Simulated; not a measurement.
**SrTiO3 (Pm-3m): the volume at zero pressure**

Aim: the volume at which the pressure of SrTiO3 (Pm-3m) vanishes.

Method: DFT PBE, scalar-relativistic, plane waves, PAW.

## Step 1: The starting structure

Symmetry: Pm-3m, No. 221, cubic system. The conventional cell has a = 3.905 Å, b = 3.905 Å, c = 3.905 Å, α = 90.00°, β = 90.00°, γ = 90.00°. Sr (site symmetry m-3m) has 12 O at 2.76 Å as nearest neighbours. Around Ti (site symmetry m-3m) lie 6 O at 1.95 Å. Around O (site symmetry 4/mmm) lie 2 Ti at 1.95 Å and 4 Sr at 2.76 Å.

Structure file:

```cif
data_structure
_symmetry_space_group_name_H-M 'Pm-3m'
_symmetry_Int_Tables_number 221
_cell_length_a 3.9053
_cell_length_b 3.9053
_cell_length_c 3.9053
_cell_angle_alpha 90.000
_cell_angle_beta 90.000
_cell_angle_gamma 90.000
_cell_volume 59.56
loop_
_atom_site_label
_atom_site_type_symbol
_atom_site_symmetry_multiplicity
_atom_site_Wyckoff_symbol
_atom_site_fract_x
_atom_site_fract_y
_atom_site_fract_z
_atom_site_occupancy
Sr1 Sr 1 b 0.50000 0.50000 0.50000 1
Ti1 Ti 1 a 0.00000 0.00000 0.00000 1
O1 O 3 d 0.50000 0.00000 0.00000 1
```

The moments start at Ti 1.00 μB.

## Step 2: First run, at the start cell

input.yaml reads:

```yaml
crystal:
  lattice:
    - [3.90528, 0.0, 0.0]
    - [0.0, 3.90528, 0.0]
    - [0.0, 0.0, 3.90528]
  atoms:
    - { symbol: Sr, position: [0.5, 0.5, 0.5] }
    - { symbol: Ti, position: [0.0, 0.0, 0.0], spin: 1.0 }
    - { symbol: O, position: [0.5, 0.0, 0.0] }
    - { symbol: O, position: [0.0, 0.5, 0.0] }
    - { symbol: O, position: [0.0, 0.0, 0.5] }
basis:
  ecutwfc: 420
  ecutrho_ratio: 4
kpoints:
  mp_grid: { grid: [8, 8, 8] }
hamiltonian:
  xc: pbe
scf:
  occupations: { method: gaussian, width: 0.05 }
output:
  forces: true
  stress: true
  eigenvalues: true
  populations: true
magnetization:
  spin_polarized: true
```

Started as:

```sh
$ dft run input.yaml --threads 2 --pin off --max-ram 5120MiB --backend cpu --events-out ev --progress --plain --runs-dir out
```

After this run come: Next volume, run 2; A new volume, run 3.

What does the calculation give? Wanted: volume; pressure; conventional cell; gap on the mesh.

The runs gave:

| quantity | value |
| --- | --- |
| volume | 12.200 Å³/atom |
| pressure | 0.00 GPa |
| conventional cell | a = 3.936 Å, b = 3.936 Å, c = 3.936 Å, α = 90.00°, β = 90.00°, γ = 90.00° |
| gap on the mesh | 1.84 eV |

The volume went from 11.91 to 12.20 Å³/atom (+2.4 %), where 0.00 GPa is left. Against the measured lattice constant a of SrTiO3, 3.9052 Å (300 K; ceramic; “Glass-like thermal conductivity in SrTiO3 thermoelectrics induced by A-site vacancies”, 2014, arxiv:1411.0410), the calculated 3.936 Å is off by +0.8 %. 2 values of this kind are on record (3.9036 to 3.9052 Å); this one was drawn at random, those with a stated uncertainty first. The calculation has no thermal expansion or zero-point motion. A run loses the moments it was seeded with; other starts can end magnetic.

These are semilocal Kohn-Sham gaps, which aren't the measured quantity. Such gaps usually fall short of the measured ones.

**Sources of the measured values.**

“Glass-like thermal conductivity in SrTiO3 thermoelectrics induced by A-site vacancies”, 2014, arxiv:1411.0410 reports, for a ceramic of SrTiO3 at 300 K: lattice constant a 3.9052 ± 0.0001 Å.

Timing: 3 timed runs behind this (PBE single point; inputs of 5 atoms) took 11 to 20 s of wall time each, on 2 threads of Intel Xeon at 2.1 GHz (Emerald Rapids). The hosts were shared with other jobs. The program was a development build.
